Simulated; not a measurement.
# HoNb3I: a trial structure relaxed, part 3 of 3

Aim: relax a trial structure of HoNb3I and see where it ends.

DFT PBE, scalar-relativistic, plane waves, PAW; 4f electrons in the core of a trivalent norm-conserving potential.

**6. Variant: ecutwfc 350 eV, xc revpbe, accuracy low**

Contents of input.yaml:

```yaml
crystal:
  lattice:
    - [5.0537592052, 0.0, 0.0]
    - [0.0, 5.0537592052, 0.0]
    - [0.0, 0.0, 5.0537592052]
  atoms:
    - { symbol: Ho, position: [0.5, 0.5, 0.5] }
    - { symbol: Nb, position: [0.0, 0.0, 0.5] }
    - { symbol: Nb, position: [0.5, 0.0, 0.0] }
    - { symbol: Nb, position: [0.0, 0.5, 0.0] }
    - { symbol: I, position: [0.0, 0.0, 0.0] }
basis:
  ecutwfc: "350 eV"
kpoints:
  mp_grid: { grid: [8, 8, 8] }
hamiltonian:
  xc: revpbe
  pseudopotentials:
    kind: paw
    paw: { Ho: "pseudopotentials/pbe/nc/lanthanide_3plus/Ho.nc.paw" }
scf:
  occupations: { method: gaussian, width: 0.1 }
output:
  forces: true
  eigenvalues: true
  stress: true
accuracy: low
```

On the command line:

```sh
$ dft run input.yaml --threads 1 --pin off --max-ram 2560MiB --backend cpu --events-out ev --progress --plain --runs-dir out
```

Log, cut to the lines that bear on the results:

```text
Warning: basis.ecutwfc = 350 eV is below the records' recommended 680.284656 eV, and the density's cutoff is lower with it unless basis.ecutrho_ratio is high enough to keep the records' density cutoff: compare with a run at a higher cutoff
Warning: RAYON_NUM_THREADS=1 ignored (pool sized by the plan → 1); use --threads N
Ho: read from a norm-conserving record beside PAW files; such a site has no one-centre terms, and under a hybrid no exact exchange with its core (scaled_semilocal), whatever hamiltonian.pseudopotentials.frozen_core_exchange says
[...]
Pseudopotentials: kind: paw
[...]
Fermi energy:    12.419695 eV
[...]
--- Forces (eV/Å), atoms counted from 1 ---
  atom   1  Ho     0.00000000    -0.00000000     0.00000000
  atom   2  Nb     0.00000000     0.00000000     0.00000000
  atom   3  Nb     0.00000000    -0.00000000     0.00000000
  atom   4  Nb     0.00000000     0.00000000     0.00000000
  atom   5  I     -0.00000000     0.00000000    -0.00000000
[...]
--- Stress (GPa, compression-positive) ---
        1.300081       0.000000       0.000000
        0.000000       1.300081       0.000000
        0.000000       0.000000       1.300081
  P = ⅓ Tr σ = 1.3001 GPa (13.001 kbar)
--- Band table (eV; the first three rows and the last of 35) ---
[...]
```

Wall time 11 s (1 thread of Arm Neoverse V1, shared host); peak memory 0.38 GiB.

| run | ending | energy change | pressure (GPa) | gap (eV) | force (eV/Å) | cycles | time |
| --- | --- | --- | --- | --- | --- | --- | --- |
| step 5 | converged | - | 0.0 | 0.00 | 0.00 | - | 2 min |
| variant | converged | not comparable | 1.3 | 0.00 | 0.00 | 9 | 11 s |

Total energies don't compare across a change of functional; the pressure goes from 0.0 to 1.3 GPa. The cutoff and accuracy level changed too. The cutoff is under what these potentials recommend, as the log warns, so basis error is mixed in.

**7. What came out**

What follows sums up all 3 parts. Changes of volume or cell count from the first structure of part 1.

```
                              quantity                                                                      value
symmetry at the end (tolerance 0.05 Å)                                                space group Pm-3m (No. 221)
                     conventional cell  a = 5.054 Å, b = 5.054 Å, c = 5.054 Å, α = 90.00°, β = 90.00°, γ = 90.00°
                                volume                                                              25.82 Å³/atom
              energy over the elements                                                              +1.21 eV/atom
                       gap on the mesh                                                               none (metal)
```

**Reading.** The space group Pm-3m (No. 221) is kept, and the volume per atom grows by 17.7 % from the first guess. The formation energy is positive, so the separate elements lie lower. No finished test with a distortion of lower symmetry is shown, so the end may be a saddle point. Spin-orbit coupling is left out for Ho, I. A spin-polarised run here lost its starting moments, which speaks against magnetism, though one start doesn't rule it out. The lanthanide's 4f electrons sit in the core of its potential, so it is trivalent by construction and shows no f bands or moments. Other magnetic orders were not searched.

